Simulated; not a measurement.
**V3Si (Pm-3n): from the listed cell to zero pressure**

Where does the pressure of V3Si (Pm-3n) vanish?

Computed with an electronic-structure code (DFT PBE, scalar-relativistic, plane waves, PAW, unless a step's input says otherwise).

These runs use a low cutoff (300 eV) and a coarse mesh on purpose, to show what cheap settings give: their numbers aren't properties of the material.

### 1 The structure to begin with

Symmetry: Pm-3n, No. 223, cubic system. The conventional cell has a = 4.732 Å, b = 4.732 Å, c = 4.732 Å, α = 90.00°, β = 90.00°, γ = 90.00°. V (site symmetry -4m2) has 2 V at 2.37 Å and 4 Si at 2.65 Å as nearest neighbours. Around Si (site symmetry m-3) lie 12 V at 2.65 Å.

Coordinates:

```cif
data_structure
_symmetry_space_group_name_H-M 'P 1'
_symmetry_Int_Tables_number 1
_cell_length_a 4.7320
_cell_length_b 4.7320
_cell_length_c 4.7320
_cell_angle_alpha 90.000
_cell_angle_beta 90.000
_cell_angle_gamma 90.000
_cell_volume 105.96
loop_
_atom_site_label
_atom_site_type_symbol
_atom_site_fract_x
_atom_site_fract_y
_atom_site_fract_z
_atom_site_occupancy
V1 V 0.25000 0.00000 0.50000 1
V2 V 0.50000 0.75000 0.00000 1
V3 V 0.75000 0.00000 0.50000 1
V4 V 0.50000 0.25000 0.00000 1
V5 V 0.00000 0.50000 0.75000 1
V6 V 0.00000 0.50000 0.25000 1
Si1 Si 0.00000 0.00000 0.00000 1
Si2 Si 0.50000 0.50000 0.50000 1
```

The moments start at V 1.00 μB.

### 2 First run, at the start cell

input.yaml

```yaml
crystal:
  lattice:
    - [4.732, 0.0, 0.0]
    - [0.0, 4.732, 0.0]
    - [0.0, 0.0, 4.732]
  atoms:
    - { symbol: V, position: [0.25, 0.0, 0.5], spin: 1.0 }
    - { symbol: V, position: [0.5, 0.75, 0.0], spin: 1.0 }
    - { symbol: V, position: [0.75, 0.0, 0.5], spin: 1.0 }
    - { symbol: V, position: [0.5, 0.25, 0.0], spin: 1.0 }
    - { symbol: V, position: [0.0, 0.5, 0.75], spin: 1.0 }
    - { symbol: V, position: [0.0, 0.5, 0.25], spin: 1.0 }
    - { symbol: Si, position: [0.0, 0.0, 0.0] }
    - { symbol: Si, position: [0.5, 0.5, 0.5] }
basis:
  ecutwfc: 300
  ecutrho_ratio: 4
kpoints:
  mp_grid: { grid: [4, 4, 4] }
hamiltonian:
  xc: pbe
scf:
  occupations: { method: gaussian, width: 0.05 }
output:
  forces: true
  stress: true
  eigenvalues: true
  populations: true
magnetization:
  spin_polarized: true
```

Command:

```sh
$ dft run input.yaml --threads 2 --pin off --max-ram 5120MiB --backend cpu --events-out ev --progress --plain --runs-dir out
```

What it wrote, shortened:

```text
Warning: basis.ecutwfc = 300 eV is below the records' recommended 420 eV, and the density's cutoff is lower with it unless basis.ecutrho_ratio is high enough to keep the records' density cutoff: compare with a run at a higher cutoff
Warning: basis.ecutrho_ratio = 4 (ecutrho = 1200 eV) is below the records' recommended 1680 eV
Warning: RAYON_NUM_THREADS=2 ignored (pool sized by the plan → 2); use --threads N
[...]
Pseudopotentials: kind: paw
Pseudopotential: V, paw, valence charge 13, recommended cutoff 420 eV (normal), V.paw
Pseudopotential: Si, paw, valence charge 4, recommended cutoff 420 eV (normal), Si.paw
Functional definition: PBE
[...]
Crystal: 8 atoms, lattice volume = 105.958 Å³
Basis set: ecut = 300 eV, 1237 PW (Γ), exchange–correlation on 54×54×54 points (8 copies of the dense FFT grid, shifted against one another)
Bands: 56, of which v1, the nominal top of the filled ones, is band 43 counted from 1 (42 counted from 0)
Symmetry: 48 space group operations
Space group: Pm-3n (ITA 223), of the structure as read, at distance tolerance 4.7e-5 Å
Magnetic group: BNS 223.104 (UNI 1606), of the structure as read, at distance tolerance 4.7e-5 Å
k-points: 10 of 64
[...]
Starting moments: Σ|m| = 6 μB on 6 of 8 sites
[...]
SCF iter   1: F=—  HF=-18750.933462 eV  |F-HF|=—  |Δ(HF+E_count)|=         —  Δρ=8.70e-2 (↑8.70e-2 ↓3.07e-2)  dr2=5.80e0  dr2_m=2.60e0  M=1.094 μB ∫|m|=1.341 μB  β_m=0.30  ethr=3.10e-3  ⟨swp⟩=5.6  Hψ=3731  notcnv=0
[...]
spin=Collinear: Kerker preconditioning applied to the charge; magnetization (m = ρ↑ − ρ↓) channel mixes plain (no charge-response kernel on spin).
[...]
SCF iter  13: F=-18748.701199 eV  HF=-18748.701199 eV  |F-HF|=3.64e-12  |Δ(HF+E_count)|=  9.09e-11  Δρ=4.78e-8 (↑4.78e-8 ↓3.83e-8)  dr2=3.44e-12  dr2_m=3.43e-13  M=0.000 μB ∫|m|=0.000 μB  ethr=1.00e-12  ⟨swp⟩=6.2  Hψ=3761  notcnv=0
[...]
WARN: the starting moments were not kept: the SCF closed with an absolute magnetisation of 1.5e-5 μB, where they sum to 6 μB in size (6 sites). That is at most 0.1 of that sum. Measured as dr2_m measures the in/out step, that magnetisation stands 1.9e-11 eV from none, at or under the [...]
SCF converged after 13 iterations
Magnetization: 0.0000 μB (43.0000 up, 43.0000 down)
Absolute magnetization: 0.0000 μB (∫|ρ↑−ρ↓|, with the PAW one-centre terms)
Spin contamination: 0.0000 ħ² per cell (⟨S²⟩ above its minimum at these occupations)
[...]
Free energy (F): -18748.701199 eV
[...]
E sigma→0 (E₀):  -18748.691425 eV
Entropy (-TS):   -0.019549 eV (-2.444 meV/atom)
Fermi energy:    15.439196 eV
[...]
--- Forces (eV/Å), atoms counted from 1 ---
  atom   1  V      0.00000000    -0.00000000     0.00000000
  atom   2  V      0.00000000    -0.00000000     0.00000000
  atom   3  V      0.00000000     0.00000000     0.00000000
  atom   4  V     -0.00000000    -0.00000000     0.00000000
  atom   5  V     -0.00000000     0.00000000     0.00000000
  atom   6  V     -0.00000000     0.00000000    -0.00000000
  atom   7  Si     0.00000000     0.00000000     0.00000000
  atom   8  Si     0.00000000     0.00000000     0.00000000
[...]
--- Stress (GPa, compression-positive) ---
       -4.541851       0.000000      -0.000000
       -0.000000      -4.541851       0.000000
        0.000000       0.000000      -4.541851
  P = ⅓ Tr σ = -4.5419 GPa (-45.419 kbar)
--- Band table (eV; the first three rows and the last of 20) ---
[...]
--- Löwdin populations: 8 sites ---
  site symbol       q [e]    m [muB]
     0      V     12.6700     0.0000
     1      V     12.6700     0.0000
     2      V     12.6700     0.0000
     3      V     12.6700     0.0000
     4      V     12.6700     0.0000
     5      V     12.6700     0.0000
     6     Si      4.5620    -0.0000
     7     Si      4.5620    -0.0000
  spilling = 0.009952 (of n_electrons = 86.000000)
```

Run time: 6.3 s. Hardware: 2 threads of AMD EPYC 7R43 (Zen 3), shared host; peak memory 0.45 GiB.

This gives: volume 13.245 Å³/atom, pressure -4.54 GPa, no gap, no moment left.

### 3 Next volume, run 2

input.yaml

```yaml
crystal:
  lattice:
    - [4.6837495895, 0.0, 0.0]
    - [0.0, 4.6837495895, 0.0]
    - [0.0, 0.0, 4.6837495895]
  atoms:
    - { symbol: V, position: [0.25, 0.0, 0.5], spin: 0.05 }
    - { symbol: V, position: [0.5, 0.75, 0.0], spin: 0.05 }
    - { symbol: V, position: [0.75, 0.0, 0.5], spin: 0.05 }
    - { symbol: V, position: [0.5, 0.25, 0.0], spin: 0.05 }
    - { symbol: V, position: [0.0, 0.5, 0.75], spin: 0.05 }
    - { symbol: V, position: [0.0, 0.5, 0.25], spin: 0.05 }
    - { symbol: Si, position: [0.0, 0.0, 0.0] }
    - { symbol: Si, position: [0.5, 0.5, 0.5] }
basis:
  ecutwfc: 300
  ecutrho_ratio: 4
kpoints:
  mp_grid: { grid: [4, 4, 4] }
hamiltonian:
  xc: pbe
scf:
  occupations: { method: gaussian, width: 0.05 }
output:
  forces: true
  stress: true
  eigenvalues: true
  populations: true
magnetization:
  spin_polarized: true
```

Command:

```sh
$ dft run input.yaml --threads 2 --pin off --max-ram 5120MiB --backend cpu --events-out ev --progress --plain --runs-dir out
```

What it wrote, shortened:

```text
Warning: basis.ecutwfc = 300 eV is below the records' recommended 420 eV, and the density's cutoff is lower with it unless basis.ecutrho_ratio is high enough to keep the records' density cutoff: compare with a run at a higher cutoff
Warning: basis.ecutrho_ratio = 4 (ecutrho = 1200 eV) is below the records' recommended 1680 eV
Warning: RAYON_NUM_THREADS=2 ignored (pool sized by the plan → 2); use --threads N
[...]
[... 4 set-up lines as earlier in the session ...]
[...]
Crystal: 8 atoms, lattice volume = 102.750 Å³
Basis set: ecut = 300 eV, 1213 PW (Γ), exchange–correlation on 54×54×54 points (8 copies of the dense FFT grid, shifted against one another)
Bands: 52, of which v1, the nominal top of the filled ones, is band 43 counted from 1 (42 counted from 0)
[... 2 set-up lines as earlier in the session ...]
Magnetic group: BNS 223.104 (UNI 1606), of the structure as read, at distance tolerance 4.7e-5 Å
k-points: 10 of 64
[...]
WARN: the starting moments were not kept: the SCF closed with an absolute magnetisation of 1.4e-5 μB, where they sum to 0.3 μB in size (6 sites). That is at most 0.1 of that sum. Measured as dr2_m measures the in/out step, that magnetisation stands 1.9e-11 eV from none, at or under the [...]
Free energy (F): -18748.725549 eV
[...]
E sigma→0 (E₀):  -18748.716523 eV
Entropy (-TS):   -0.018053 eV (-2.257 meV/atom)
Fermi energy:    15.991888 eV
[...]
--- Forces (eV/Å), atoms counted from 1 ---
  atom   1  V     -0.00000000    -0.00000000     0.00000000
  atom   2  V      0.00000000     0.00000000     0.00000000
  atom   3  V     -0.00000000     0.00000000     0.00000000
  atom   4  V     -0.00000000    -0.00000000     0.00000000
  atom   5  V     -0.00000000     0.00000000    -0.00000000
  atom   6  V     -0.00000000     0.00000000    -0.00000000
  atom   7  Si    -0.00000000     0.00000000     0.00000000
  atom   8  Si    -0.00000000     0.00000000     0.00000000
[...]
--- Stress (GPa, compression-positive) ---
        0.847321       0.000000       0.000000
        0.000000       0.847321       0.000000
        0.000000       0.000000       0.847321
  P = ⅓ Tr σ = 0.8473 GPa (8.473 kbar)
--- Band table (eV; the first three rows and the last of 20) ---
[...]
--- Löwdin populations: 8 sites ---
  site symbol       q [e]    m [muB]
     0      V     12.6817     0.0000
     1      V     12.6817     0.0000
     2      V     12.6817     0.0000
     3      V     12.6817     0.0000
     4      V     12.6817     0.0000
     5      V     12.6817     0.0000
     6     Si      4.5343    -0.0000
     7     Si      4.5343    -0.0000
  spilling = 0.009781 (of n_electrons = 86.000000)
```

It took 3.6 s on 2 threads of AMD EPYC 7R43 (Zen 3), shared host; peak memory 0.46 GiB.

This gives: volume 12.844 Å³/atom, pressure 0.85 GPa, a metal on this mesh, no moment left.

### 4 Next volume, run 3

input.yaml, as its differences from that of step 3:

```diff
@@ -2,5 +2,5 @@
   lattice:
-    - [4.6837495895, 0.0, 0.0]
-    - [0.0, 4.6837495895, 0.0]
-    - [0.0, 0.0, 4.6837495895]
+    - [4.6908761607, 0.0, 0.0]
+    - [0.0, 4.6908761607, 0.0]
+    - [0.0, 0.0, 4.6908761607]
   atoms:
```

Command:

```sh
$ dft run input.yaml --threads 2 --pin off --max-ram 5120MiB --backend cpu --events-out ev --progress --plain --runs-dir out
```

What it wrote, shortened:

```text
Warning: basis.ecutwfc = 300 eV is below the records' recommended 420 eV, and the density's cutoff is lower with it unless basis.ecutrho_ratio is high enough to keep the records' density cutoff: compare with a run at a higher cutoff
Warning: basis.ecutrho_ratio = 4 (ecutrho = 1200 eV) is below the records' recommended 1680 eV
Warning: RAYON_NUM_THREADS=2 ignored (pool sized by the plan → 2); use --threads N
[...]
[... 4 set-up lines as earlier in the session ...]
[...]
Crystal: 8 atoms, lattice volume = 103.220 Å³
Basis set: ecut = 300 eV, 1213 PW (Γ), exchange–correlation on 54×54×54 points (8 copies of the dense FFT grid, shifted against one another)
Bands: 52, of which v1, the nominal top of the filled ones, is band 43 counted from 1 (42 counted from 0)
[... 2 set-up lines as earlier in the session ...]
Magnetic group: BNS 223.104 (UNI 1606), of the structure as read, at distance tolerance 4.7e-5 Å
k-points: 10 of 64
[...]
WARN: the starting moments were not kept: the SCF closed with an absolute magnetisation of 1.2e-5 μB, where they sum to 0.3 μB in size (6 sites). That is at most 0.1 of that sum. Measured as dr2_m measures the in/out step, that magnetisation stands 1.4e-11 eV from none, at or under the [...]
Free energy (F): -18748.755639 eV
[...]
E sigma→0 (E₀):  -18748.746500 eV
Entropy (-TS):   -0.018278 eV (-2.285 meV/atom)
Fermi energy:    15.909939 eV
[...]
--- Forces (eV/Å), atoms counted from 1 ---
  atom   1  V      0.00000000    -0.00000000     0.00000000
  atom   2  V      0.00000000     0.00000000     0.00000000
  atom   3  V      0.00000000     0.00000000     0.00000000
  atom   4  V     -0.00000000     0.00000000     0.00000000
  atom   5  V      0.00000000     0.00000000     0.00000000
  atom   6  V      0.00000000     0.00000000     0.00000000
  atom   7  Si    -0.00000000     0.00000000     0.00000000
  atom   8  Si    -0.00000000    -0.00000000     0.00000000
[...]
--- Stress (GPa, compression-positive) ---
       -0.075066       0.000000       0.000000
        0.000000      -0.075066       0.000000
        0.000000       0.000000      -0.075066
  P = ⅓ Tr σ = -0.0751 GPa (-0.751 kbar)
--- Band table (eV; the first three rows and the last of 20) ---
[...]
--- Löwdin populations: 8 sites ---
  site symbol       q [e]    m [muB]
     0      V     12.6798     0.0000
     1      V     12.6798     0.0000
     2      V     12.6798     0.0000
     3      V     12.6798     0.0000
     4      V     12.6798     0.0000
     5      V     12.6798     0.0000
     6     Si      4.5387    -0.0000
     7     Si      4.5387    -0.0000
  spilling = 0.009810 (of n_electrons = 86.000000)
```

Run time: 3.9 s. Hardware: 2 threads of AMD EPYC 7R43 (Zen 3), shared host; peak memory 0.46 GiB.

Result: volume 12.902 Å³/atom, pressure -0.08 GPa, a metal on this mesh, no moment left.

### 5 The runs together

| run | functional | volume (Å³/atom) | pressure (GPa) | energy from the first of its functional (meV/atom) | k mesh |
| --- | --- | --- | --- | --- | --- |
| 1 | PBE | 13.245 | -4.54 | 0.0 | 4×4×4 |
| 2 | PBE | 12.844 | 0.85 | -3.1 | 4×4×4 |
| 3 | PBE | 12.902 | -0.08 | -6.9 | 4×4×4 |

### 6 Outcome

| quantity | value |
| --- | --- |
| volume | 12.902 Å³/atom |
| pressure | -0.08 GPa |
| conventional cell | a = 4.691 Å, b = 4.691 Å, c = 4.691 Å, α = 90.00°, β = 90.00°, γ = 90.00° |
| gap on the mesh | none (metal) |

The volume went from 13.24 to 12.90 Å³/atom (-2.6 %), where 0.08 GPa is left. A run loses the moments it was seeded with; other starts can end magnetic.

These runs use a low cutoff (300 eV) and a coarse mesh on purpose, to show what cheap settings give: their numbers aren't properties of the material.
